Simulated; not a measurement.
**HfH (doublet): wB97M-V, B2PLYP over a scan of the distance Hf1–H2, def2-TZVP**

How well do these functionals follow the top wave-function level for HfH (doublet) over a scan of the distance Hf1–H2?

Computed with an electronic-structure code, Gaussian basis. Level: def2-TZVP, all electrons in the functionals, frozen cores in the correlation of double hybrids and RPA.

The runs, in order: wB97M-V, B2PLYP, at 1.440 Å; 1.632 Å; 1.832 Å; 2.043 Å; 2.232 Å; 2.486 Å; 2.870 Å; 3.428 Å; 4.067 Å; 4.945 Å; 6.261 Å.

35 further runs of the same task are left out: 23 for a known fault of the program, 12 that didn't finish.

**1. The system**

The geometry derives from a PBE0/def2-TZVP stationary point (not a proven minimum). One bond is set to the value named and the two fragments are kept rigid. No spin-orbit coupling is included. Elements past krypton take def2 core potentials.

2 atoms, charge 0, spin multiplicity 2.

Atoms are counted from 1 here; the program's logs count them from 0.

Bond lengths: Hf1–H2 1.832 Å.

No dispersion term is added; wB97M-V holds VV10 nonlocal correlation.

The geometry shown and the zero of energy belong to the point 1.832 Å. The yardstick, FCI, and other wave-function levels (R restricted, U unrestricted, valence and pair active spaces) come from earlier runs.

**2. wB97M-V, 1.440 Å**

The input, in.yaml:

```yaml
crystal:
  periodic: [false, false, false]
  atoms:
    - {symbol: Hf, position_ang: [0.000000, 0.000000, 0.000000]}
    - {symbol: H, position_ang: [0.000000, 0.000000, 1.440000]}
basis:
  gaussian: {orbitals: def2-TZVP}
magnetization: {spin_polarized: true, initial_magnetization: 1}
hamiltonian: {xc: {name: wB97M-V}}
output: {orbitals: {seedname: orbitals}}
```

Launch:

```bash
$ dft run in.yaml --threads 1 --pin off --events-out ev --progress --plain --max-ram 2393MiB
```

Log, cut to the lines that bear on the results:

```text
Functional definition: wB97M-V
  name "wB97M-V"
  cite "Mardirossian & Head-Gordon, J. Chem. Phys. 144, 214110 (2016) doi:10.1063/1.4952647"
  cite "Becke, J. Chem. Phys. 107, 8554 (1997) doi:10.1063/1.475007"
  cite "Vydrov & Van Voorhis, J. Chem. Phys. 133, 244103 (2010) doi:10.1063/1.3521275"
  # Of w^i u^j: cxij and so on, Table III.
[...]
  gx(w, u) = 1 - cx + cx01*u + cx10*w
  gss(w, u) = css00 + css04*u^4 + css10*w + css20*w^2 + css43*w^4*u^3
  gos(w, u) = cos00 + cos10*w + (cos20 + cos21*u)*w^2 + (cos60 + cos61*u)*w^6
[...]
      + integral(e_c_pw_mod_opposite_spin*gos(b97_w_opposite, b97_u_opposite)) + vv10(b, c)
402 factors; their error is unknown
101 factors; integrals over basis functions are off by at most 6.6e-5 eV
[...]
mean field -1315.01294389 eV, -48.3258343403 hartree, gradient 5.7e-6 eV, S^2 0.775642; 7 other end points of the search recorded, 0 dependent functions left out
reference -1315.01298062 eV, -48.3258356901 hartree; 7, 6 occupied and 39, 40 virtual orbitals, 402 factors
Total energy: -1315.01298062 eV, -48.3258356901 hartree
```

It took 30 s on 1 thread of Arm Neoverse V2, shared host.

From the report: ⟨S²⟩ of the determinant 0.776 (pure doublet: 0.75).

**3. wB97M-V, 1.632 Å**

in.yaml: that of step 2 with these lines changed.

```diff
@@ -4,3 +4,3 @@
     - {symbol: Hf, position_ang: [0.000000, 0.000000, 0.000000]}
-    - {symbol: H, position_ang: [0.000000, 0.000000, 1.440000]}
+    - {symbol: H, position_ang: [0.000000, 0.000000, 1.632000]}
 basis:
```

Same command.

Log, cut to the lines that bear on the results:

```text
Functional definition: wB97M-V
  name "wB97M-V"
  cite "Mardirossian & Head-Gordon, J. Chem. Phys. 144, 214110 (2016) doi:10.1063/1.4952647"
  cite "Becke, J. Chem. Phys. 107, 8554 (1997) doi:10.1063/1.475007"
  cite "Vydrov & Van Voorhis, J. Chem. Phys. 133, 244103 (2010) doi:10.1063/1.3521275"
  # Of w^i u^j: cxij and so on, Table III.
[...]
  gx(w, u) = 1 - cx + cx01*u + cx10*w
  gss(w, u) = css00 + css04*u^4 + css10*w + css20*w^2 + css43*w^4*u^3
  gos(w, u) = cos00 + cos10*w + (cos20 + cos21*u)*w^2 + (cos60 + cos61*u)*w^6
[...]
      + integral(e_c_pw_mod_opposite_spin*gos(b97_w_opposite, b97_u_opposite)) + vv10(b, c)
402 factors; their error is unknown
101 factors; integrals over basis functions are off by at most 6.7e-5 eV
[...]
mean field -1316.06045367 eV, -48.3643296145 hartree, gradient 5.7e-6 eV, S^2 0.774627; 7 other end points of the search recorded, 0 dependent functions left out
reference -1316.06049206 eV, -48.3643310254 hartree; 7, 6 occupied and 39, 40 virtual orbitals, 402 factors
Total energy: -1316.06049206 eV, -48.3643310254 hartree
```

Run time: 32 s. Hardware: 1 thread of Arm Neoverse V2, shared host.

From the report: ⟨S²⟩ of the determinant 0.775 (pure doublet: 0.75).

**4. wB97M-V, 1.832 Å**

The input, in.yaml:

```yaml
crystal:
  periodic: [false, false, false]
  atoms:
    - {symbol: Hf, position_ang: [0.000000, 0.000000, 0.000000]}
    - {symbol: H, position_ang: [0.000000, 0.000000, 1.831618]}
basis:
  gaussian: {orbitals: def2-TZVP}
magnetization: {spin_polarized: true, initial_magnetization: 1}
hamiltonian: {xc: {name: wB97M-V}}
output: {forces: true, orbitals: {seedname: orbitals}}
```

Launched as before.

Log, cut to the lines that bear on the results:

```text
Functional definition: wB97M-V
  name "wB97M-V"
  cite "Mardirossian & Head-Gordon, J. Chem. Phys. 144, 214110 (2016) doi:10.1063/1.4952647"
  cite "Becke, J. Chem. Phys. 107, 8554 (1997) doi:10.1063/1.475007"
  cite "Vydrov & Van Voorhis, J. Chem. Phys. 133, 244103 (2010) doi:10.1063/1.3521275"
  # Of w^i u^j: cxij and so on, Table III.
[...]
  gx(w, u) = 1 - cx + cx01*u + cx10*w
  gss(w, u) = css00 + css04*u^4 + css10*w + css20*w^2 + css43*w^4*u^3
  gos(w, u) = cos00 + cos10*w + (cos20 + cos21*u)*w^2 + (cos60 + cos61*u)*w^6
[...]
      + integral(e_c_pw_mod_opposite_spin*gos(b97_w_opposite, b97_u_opposite)) + vv10(b, c)
402 factors; their error is unknown
101 factors; integrals over basis functions are off by at most 7.0e-5 eV
[...]
mean field -1316.34265598 eV, -48.3747003582 hartree, gradient 1.2e-8 eV, S^2 0.767354; 3 other end points of the search recorded, 0 dependent functions left out
[...]
reference -1316.34269557 eV, -48.3747018131 hartree; 7, 6 occupied and 39, 40 virtual orbitals, 402 factors
Total energy: -1316.34269557 eV, -48.3747018131 hartree
Atom 0 at     0.000000     0.000000     0.000000 Å, force     0.000000    -0.000000    -0.064978 eV/Å
Atom 1 at     0.000000     0.000000     1.831618 Å, force    -0.000000    -0.000000     0.064978 eV/Å
Dipole moment:     0.000000     0.000000    -0.292087 e Å
```

Run time: 34 s. Hardware: 1 thread of Arm Neoverse V2, shared host.

From the report: ⟨S²⟩ of the determinant 0.767 (pure doublet: 0.75).

**5. wB97M-V, 2.043 Å**

The input, in.yaml:

```yaml
crystal:
  periodic: [false, false, false]
  atoms:
    - {symbol: Hf, position_ang: [0.000000, 0.000000, 0.000000]}
    - {symbol: H, position_ang: [0.000000, 0.000000, 2.043000]}
basis:
  gaussian: {orbitals: def2-TZVP}
magnetization: {spin_polarized: true, initial_magnetization: 1}
hamiltonian: {xc: {name: wB97M-V}}
output: {orbitals: {seedname: orbitals}}
```

The command is unchanged.

Log, cut to the lines that bear on the results:

```text
Functional definition: wB97M-V
  name "wB97M-V"
  cite "Mardirossian & Head-Gordon, J. Chem. Phys. 144, 214110 (2016) doi:10.1063/1.4952647"
  cite "Becke, J. Chem. Phys. 107, 8554 (1997) doi:10.1063/1.475007"
  cite "Vydrov & Van Voorhis, J. Chem. Phys. 133, 244103 (2010) doi:10.1063/1.3521275"
  # Of w^i u^j: cxij and so on, Table III.
[...]
  gx(w, u) = 1 - cx + cx01*u + cx10*w
  gss(w, u) = css00 + css04*u^4 + css10*w + css20*w^2 + css43*w^4*u^3
  gos(w, u) = cos00 + cos10*w + (cos20 + cos21*u)*w^2 + (cos60 + cos61*u)*w^6
[...]
      + integral(e_c_pw_mod_opposite_spin*gos(b97_w_opposite, b97_u_opposite)) + vv10(b, c)
402 factors; their error is unknown
101 factors; integrals over basis functions are off by at most 7.3e-5 eV
[...]
mean field -1316.16716257 eV, -48.3682510944 hartree, gradient 4.0e-6 eV, S^2 0.778397; 3 other end points of the search recorded, 0 dependent functions left out
reference -1316.16720262 eV, -48.3682525661 hartree; 7, 6 occupied and 39, 40 virtual orbitals, 402 factors
Total energy: -1316.16720262 eV, -48.3682525661 hartree
```

Wall time 30 s (1 thread of Arm Neoverse V2, shared host).

From the report: ⟨S²⟩ of the determinant 0.778 (pure doublet: 0.75).

From 1.832 Å: +16.9 kJ/mol.

**6. wB97M-V, 2.232 Å**

in.yaml: that of step 5 with these lines changed.

```diff
@@ -4,3 +4,3 @@
     - {symbol: Hf, position_ang: [0.000000, 0.000000, 0.000000]}
-    - {symbol: H, position_ang: [0.000000, 0.000000, 2.043000]}
+    - {symbol: H, position_ang: [0.000000, 0.000000, 2.232000]}
 basis:
```

Same command.

Log, cut to the lines that bear on the results:

```text
Functional definition: wB97M-V
  name "wB97M-V"
  cite "Mardirossian & Head-Gordon, J. Chem. Phys. 144, 214110 (2016) doi:10.1063/1.4952647"
  cite "Becke, J. Chem. Phys. 107, 8554 (1997) doi:10.1063/1.475007"
  cite "Vydrov & Van Voorhis, J. Chem. Phys. 133, 244103 (2010) doi:10.1063/1.3521275"
  # Of w^i u^j: cxij and so on, Table III.
[...]
  gx(w, u) = 1 - cx + cx01*u + cx10*w
  gss(w, u) = css00 + css04*u^4 + css10*w + css20*w^2 + css43*w^4*u^3
  gos(w, u) = cos00 + cos10*w + (cos20 + cos21*u)*w^2 + (cos60 + cos61*u)*w^6
[...]
      + integral(e_c_pw_mod_opposite_spin*gos(b97_w_opposite, b97_u_opposite)) + vv10(b, c)
402 factors; their error is unknown
101 factors; integrals over basis functions are off by at most 7.2e-5 eV
[...]
mean field -1315.81496859 eV, -48.3553082042 hartree, gradient 5.0e-6 eV, S^2 0.796346; 3 other end points of the search recorded, 0 dependent functions left out
reference -1315.81500822 eV, -48.3553096605 hartree; 7, 6 occupied and 39, 40 virtual orbitals, 402 factors
Total energy: -1315.81500822 eV, -48.3553096605 hartree
```

Run time: 29 s. Hardware: 1 thread of Arm Neoverse V2, shared host.

From the report: ⟨S²⟩ of the determinant 0.796 (pure doublet: 0.75).

From 1.832 Å: +50.9 kJ/mol.

**7. wB97M-V, 2.486 Å**

in.yaml: that of step 6 with these lines changed.

```diff
@@ -4,3 +4,3 @@
     - {symbol: Hf, position_ang: [0.000000, 0.000000, 0.000000]}
-    - {symbol: H, position_ang: [0.000000, 0.000000, 2.232000]}
+    - {symbol: H, position_ang: [0.000000, 0.000000, 2.486000]}
 basis:
```

The command is unchanged.

Log, cut to the lines that bear on the results:

```text
Functional definition: wB97M-V
  name "wB97M-V"
  cite "Mardirossian & Head-Gordon, J. Chem. Phys. 144, 214110 (2016) doi:10.1063/1.4952647"
  cite "Becke, J. Chem. Phys. 107, 8554 (1997) doi:10.1063/1.475007"
  cite "Vydrov & Van Voorhis, J. Chem. Phys. 133, 244103 (2010) doi:10.1063/1.3521275"
  # Of w^i u^j: cxij and so on, Table III.
[...]
  gx(w, u) = 1 - cx + cx01*u + cx10*w
  gss(w, u) = css00 + css04*u^4 + css10*w + css20*w^2 + css43*w^4*u^3
  gos(w, u) = cos00 + cos10*w + (cos20 + cos21*u)*w^2 + (cos60 + cos61*u)*w^6
[...]
      + integral(e_c_pw_mod_opposite_spin*gos(b97_w_opposite, b97_u_opposite)) + vv10(b, c)
402 factors; their error is unknown
101 factors; integrals over basis functions are off by at most 6.9e-5 eV
[...]
mean field -1315.24306945 eV, -48.3342912984 hartree, gradient 8.2e-6 eV, S^2 0.853970; 3 other end points of the search recorded, 0 dependent functions left out
reference -1315.24310863 eV, -48.3342927384 hartree; 7, 6 occupied and 39, 40 virtual orbitals, 402 factors
Total energy: -1315.24310863 eV, -48.3342927384 hartree
```

Wall time 29 s (1 thread of Arm Neoverse V2, shared host).

From the report: ⟨S²⟩ of the determinant 0.854 (pure doublet: 0.75).

From 1.832 Å: +106.1 kJ/mol.

**8. wB97M-V, 2.870 Å**

in.yaml: that of step 7 with these lines changed.

```diff
@@ -4,3 +4,3 @@
     - {symbol: Hf, position_ang: [0.000000, 0.000000, 0.000000]}
-    - {symbol: H, position_ang: [0.000000, 0.000000, 2.486000]}
+    - {symbol: H, position_ang: [0.000000, 0.000000, 2.870000]}
 basis:
```

The command is unchanged.

Log, cut to the lines that bear on the results:

```text
Functional definition: wB97M-V
  name "wB97M-V"
  cite "Mardirossian & Head-Gordon, J. Chem. Phys. 144, 214110 (2016) doi:10.1063/1.4952647"
  cite "Becke, J. Chem. Phys. 107, 8554 (1997) doi:10.1063/1.475007"
  cite "Vydrov & Van Voorhis, J. Chem. Phys. 133, 244103 (2010) doi:10.1063/1.3521275"
  # Of w^i u^j: cxij and so on, Table III.
[...]
  gx(w, u) = 1 - cx + cx01*u + cx10*w
  gss(w, u) = css00 + css04*u^4 + css10*w + css20*w^2 + css43*w^4*u^3
  gos(w, u) = cos00 + cos10*w + (cos20 + cos21*u)*w^2 + (cos60 + cos61*u)*w^6
[...]
      + integral(e_c_pw_mod_opposite_spin*gos(b97_w_opposite, b97_u_opposite)) + vv10(b, c)
402 factors; their error is unknown
101 factors; integrals over basis functions are off by at most 6.6e-5 eV
[...]
mean field -1314.43177049 eV, -48.3044766115 hartree, gradient 5.0e-6 eV, S^2 1.108666; 5 other end points of the search recorded, 0 dependent functions left out
reference -1314.43180995 eV, -48.3044780616 hartree; 7, 6 occupied and 39, 40 virtual orbitals, 402 factors
Total energy: -1314.43180995 eV, -48.3044780616 hartree
```

Run time: 31 s. Hardware: 1 thread of Arm Neoverse V2, shared host.

From the report: ⟨S²⟩ of the determinant 1.109 (pure doublet: 0.75).

From 1.832 Å: +184.4 kJ/mol.

**9. wB97M-V, 3.428 Å**

The input, in.yaml:

```yaml
crystal:
  periodic: [false, false, false]
  atoms:
    - {symbol: Hf, position_ang: [0.000000, 0.000000, 0.000000]}
    - {symbol: H, position_ang: [0.000000, 0.000000, 3.428000]}
basis:
  gaussian: {orbitals: def2-TZVP}
magnetization: {spin_polarized: true, initial_magnetization: 1}
hamiltonian: {xc: {name: wB97M-V}}
output: {forces: true, orbitals: {seedname: orbitals}}
```

Launched as before.

Log, cut to the lines that bear on the results:

```text
Functional definition: wB97M-V
  name "wB97M-V"
  cite "Mardirossian & Head-Gordon, J. Chem. Phys. 144, 214110 (2016) doi:10.1063/1.4952647"
  cite "Becke, J. Chem. Phys. 107, 8554 (1997) doi:10.1063/1.475007"
  cite "Vydrov & Van Voorhis, J. Chem. Phys. 133, 244103 (2010) doi:10.1063/1.3521275"
  # Of w^i u^j: cxij and so on, Table III.
[...]
  gx(w, u) = 1 - cx + cx01*u + cx10*w
  gss(w, u) = css00 + css04*u^4 + css10*w + css20*w^2 + css43*w^4*u^3
  gos(w, u) = cos00 + cos10*w + (cos20 + cos21*u)*w^2 + (cos60 + cos61*u)*w^6
[...]
      + integral(e_c_pw_mod_opposite_spin*gos(b97_w_opposite, b97_u_opposite)) + vv10(b, c)
402 factors; their error is unknown
101 factors; integrals over basis functions are off by at most 6.6e-5 eV
[...]
mean field -1313.78614223 eV, -48.2807502107 hartree, gradient 5.0e-7 eV, S^2 1.582954; 10 other end points of the search recorded, 0 dependent functions left out
[...]
reference -1313.78618171 eV, -48.2807516615 hartree; 7, 6 occupied and 39, 40 virtual orbitals, 402 factors
Total energy: -1313.78618171 eV, -48.2807516615 hartree
Atom 0 at     0.000000     0.000000     0.000000 Å, force     0.000000     0.000000     0.549499 eV/Å
Atom 1 at     0.000000     0.000000     3.428000 Å, force    -0.000000    -0.000000    -0.549499 eV/Å
Dipole moment:    -0.000000    -0.000000    -0.402613 e Å
```

Run time: 75 s. Hardware: 1 thread of Arm Neoverse V2, shared host.

From the report: ⟨S²⟩ of the determinant 1.583 (pure doublet: 0.75). The determinant is far from a pure spin state, so its energy mixes those of several spin states (harmless only where they are near-degenerate, as at dissociation).

From 1.832 Å: +246.7 kJ/mol.

**10. wB97M-V, 4.067 Å**

The input, in.yaml:

```yaml
crystal:
  periodic: [false, false, false]
  atoms:
    - {symbol: Hf, position_ang: [0.000000, 0.000000, 0.000000]}
    - {symbol: H, position_ang: [0.000000, 0.000000, 4.067000]}
basis:
  gaussian: {orbitals: def2-TZVP}
magnetization: {spin_polarized: true, initial_magnetization: 1}
hamiltonian: {xc: {name: wB97M-V}}
output: {orbitals: {seedname: orbitals}}
```

Launched as before.

Log, cut to the lines that bear on the results:

```text
Functional definition: wB97M-V
  name "wB97M-V"
  cite "Mardirossian & Head-Gordon, J. Chem. Phys. 144, 214110 (2016) doi:10.1063/1.4952647"
  cite "Becke, J. Chem. Phys. 107, 8554 (1997) doi:10.1063/1.475007"
  cite "Vydrov & Van Voorhis, J. Chem. Phys. 133, 244103 (2010) doi:10.1063/1.3521275"
  # Of w^i u^j: cxij and so on, Table III.
[...]
  gx(w, u) = 1 - cx + cx01*u + cx10*w
  gss(w, u) = css00 + css04*u^4 + css10*w + css20*w^2 + css43*w^4*u^3
  gos(w, u) = cos00 + cos10*w + (cos20 + cos21*u)*w^2 + (cos60 + cos61*u)*w^6
[...]
      + integral(e_c_pw_mod_opposite_spin*gos(b97_w_opposite, b97_u_opposite)) + vv10(b, c)
402 factors; their error is unknown
101 factors; integrals over basis functions are off by at most 7.0e-5 eV
[...]
mean field -1313.63579703 eV, -48.2752251267 hartree, gradient 8.4e-6 eV, S^2 1.732972; 10 other end points of the search recorded, 0 dependent functions left out
reference -1313.63583625 eV, -48.2752265678 hartree; 7, 6 occupied and 39, 40 virtual orbitals, 402 factors
Total energy: -1313.63583625 eV, -48.2752265678 hartree
```

It took 89 s on 1 thread of Arm Neoverse V2, shared host.

From the report: ⟨S²⟩ of the determinant 1.733 (pure doublet: 0.75). The determinant is far from a pure spin state, so its energy mixes those of several spin states (harmless only where they are near-degenerate, as at dissociation).

From 1.832 Å: +261.2 kJ/mol.

**11. wB97M-V, 4.945 Å**

in.yaml: that of step 10 with these lines changed.

```diff
@@ -4,3 +4,3 @@
     - {symbol: Hf, position_ang: [0.000000, 0.000000, 0.000000]}
-    - {symbol: H, position_ang: [0.000000, 0.000000, 4.067000]}
+    - {symbol: H, position_ang: [0.000000, 0.000000, 4.945000]}
 basis:
```

Launched as before.

Log, cut to the lines that bear on the results:

```text
Functional definition: wB97M-V
  name "wB97M-V"
  cite "Mardirossian & Head-Gordon, J. Chem. Phys. 144, 214110 (2016) doi:10.1063/1.4952647"
  cite "Becke, J. Chem. Phys. 107, 8554 (1997) doi:10.1063/1.475007"
  cite "Vydrov & Van Voorhis, J. Chem. Phys. 133, 244103 (2010) doi:10.1063/1.3521275"
  # Of w^i u^j: cxij and so on, Table III.
[...]
  gx(w, u) = 1 - cx + cx01*u + cx10*w
  gss(w, u) = css00 + css04*u^4 + css10*w + css20*w^2 + css43*w^4*u^3
  gos(w, u) = cos00 + cos10*w + (cos20 + cos21*u)*w^2 + (cos60 + cos61*u)*w^6
[...]
      + integral(e_c_pw_mod_opposite_spin*gos(b97_w_opposite, b97_u_opposite)) + vv10(b, c)
402 factors; their error is unknown
101 factors; integrals over basis functions are off by at most 7.4e-5 eV
[...]
mean field -1313.62412823 eV, -48.2747963062 hartree, gradient 5.8e-6 eV, S^2 1.751616; 13 other end points of the search recorded, 0 dependent functions left out
reference -1313.62416988 eV, -48.2747978368 hartree; 7, 6 occupied and 39, 40 virtual orbitals, 402 factors
Total energy: -1313.62416988 eV, -48.2747978368 hartree
```

It took 5.2 min on 1 thread of Arm Neoverse V2, shared host.

From the report: ⟨S²⟩ of the determinant 1.752 (pure doublet: 0.75). The determinant is far from a pure spin state, so its energy mixes those of several spin states (harmless only where they are near-degenerate, as at dissociation).

From 1.832 Å: +262.3 kJ/mol.

**12. wB97M-V, 6.261 Å**

in.yaml: that of step 11 with these lines changed.

```diff
@@ -4,3 +4,3 @@
     - {symbol: Hf, position_ang: [0.000000, 0.000000, 0.000000]}
-    - {symbol: H, position_ang: [0.000000, 0.000000, 4.945000]}
+    - {symbol: H, position_ang: [0.000000, 0.000000, 6.261000]}
 basis:
```

The command is unchanged.

Log, cut to the lines that bear on the results:

```text
Functional definition: wB97M-V
  name "wB97M-V"
  cite "Mardirossian & Head-Gordon, J. Chem. Phys. 144, 214110 (2016) doi:10.1063/1.4952647"
  cite "Becke, J. Chem. Phys. 107, 8554 (1997) doi:10.1063/1.475007"
  cite "Vydrov & Van Voorhis, J. Chem. Phys. 133, 244103 (2010) doi:10.1063/1.3521275"
  # Of w^i u^j: cxij and so on, Table III.
[...]
  gx(w, u) = 1 - cx + cx01*u + cx10*w
  gss(w, u) = css00 + css04*u^4 + css10*w + css20*w^2 + css43*w^4*u^3
  gos(w, u) = cos00 + cos10*w + (cos20 + cos21*u)*w^2 + (cos60 + cos61*u)*w^6
[...]
      + integral(e_c_pw_mod_opposite_spin*gos(b97_w_opposite, b97_u_opposite)) + vv10(b, c)
402 factors; their error is unknown
101 factors; integrals over basis functions are off by at most 7.9e-5 eV
[...]
mean field -1313.62291703 eV, -48.2747517953 hartree, gradient 2.1e-6 eV, S^2 1.752775; 14 other end points of the search recorded, 0 dependent functions left out
reference -1313.62296377 eV, -48.2747535129 hartree; 7, 6 occupied and 39, 40 virtual orbitals, 402 factors
Total energy: -1313.62296377 eV, -48.2747535129 hartree
```

Run time: 3.3 min. Hardware: 1 thread of Arm Neoverse V2, shared host.

From the report: ⟨S²⟩ of the determinant 1.753 (pure doublet: 0.75). The determinant is far from a pure spin state, so its energy mixes those of several spin states (harmless only where they are near-degenerate, as at dissociation).

From 1.832 Å: +262.4 kJ/mol.

**13. B2PLYP, 1.440 Å**

The input, in.yaml:

```yaml
crystal:
  periodic: [false, false, false]
  atoms:
    - {symbol: Hf, position_ang: [0.000000, 0.000000, 0.000000]}
    - {symbol: H, position_ang: [0.000000, 0.000000, 1.440000]}
basis:
  gaussian: {orbitals: def2-TZVP}
magnetization: {spin_polarized: true, initial_magnetization: 1}
hamiltonian: {xc: {name: B2PLYP}}
correlation: {electrons: outside_noble_gas}
```

The command is unchanged.

Log, cut to the lines that bear on the results:

```text
Functional definition: B2PLYP
  name "B2PLYP"
  cite "Grimme, J. Chem. Phys. 124, 034108 (2006) doi:10.1063/1.2148954"
  cite "Becke, Phys. Rev. A 38, 3098 (1988) doi:10.1103/PhysRevA.38.3098"
  cite "Lee, Yang & Parr, Phys. Rev. B 37, 785 (1988) doi:10.1103/PhysRevB.37.785"
[...]
412 factors; integrals over basis functions are off by at most 6.5e-4 eV
[...]
mean field -1311.84419102 eV, -48.2093848200 hartree, gradient 2.6e-6 eV, S^2 0.858886; 8 other end points of the search recorded, 0 dependent functions left out
4 core orbitals not correlated: weight in the atoms' cores, before any rotation towards them, 0.996 or more for the frozen orbitals, at most 0.003 for the correlated occupied ones
reference -1311.84429442 eV, -48.2093886200 hartree; 3, 2 occupied and 39, 40 virtual orbitals, 412 factors
second order -2.33960533 eV of doubles, -0.00000000 eV of singles
Total energy: -1312.47598786 eV, -48.2326029257 hartree
```

It took 9 s on 1 thread of Arm Neoverse V2, shared host.

From the report: ⟨S²⟩ of the determinant 0.859 (pure doublet: 0.75).

[end of part 1 of 2]
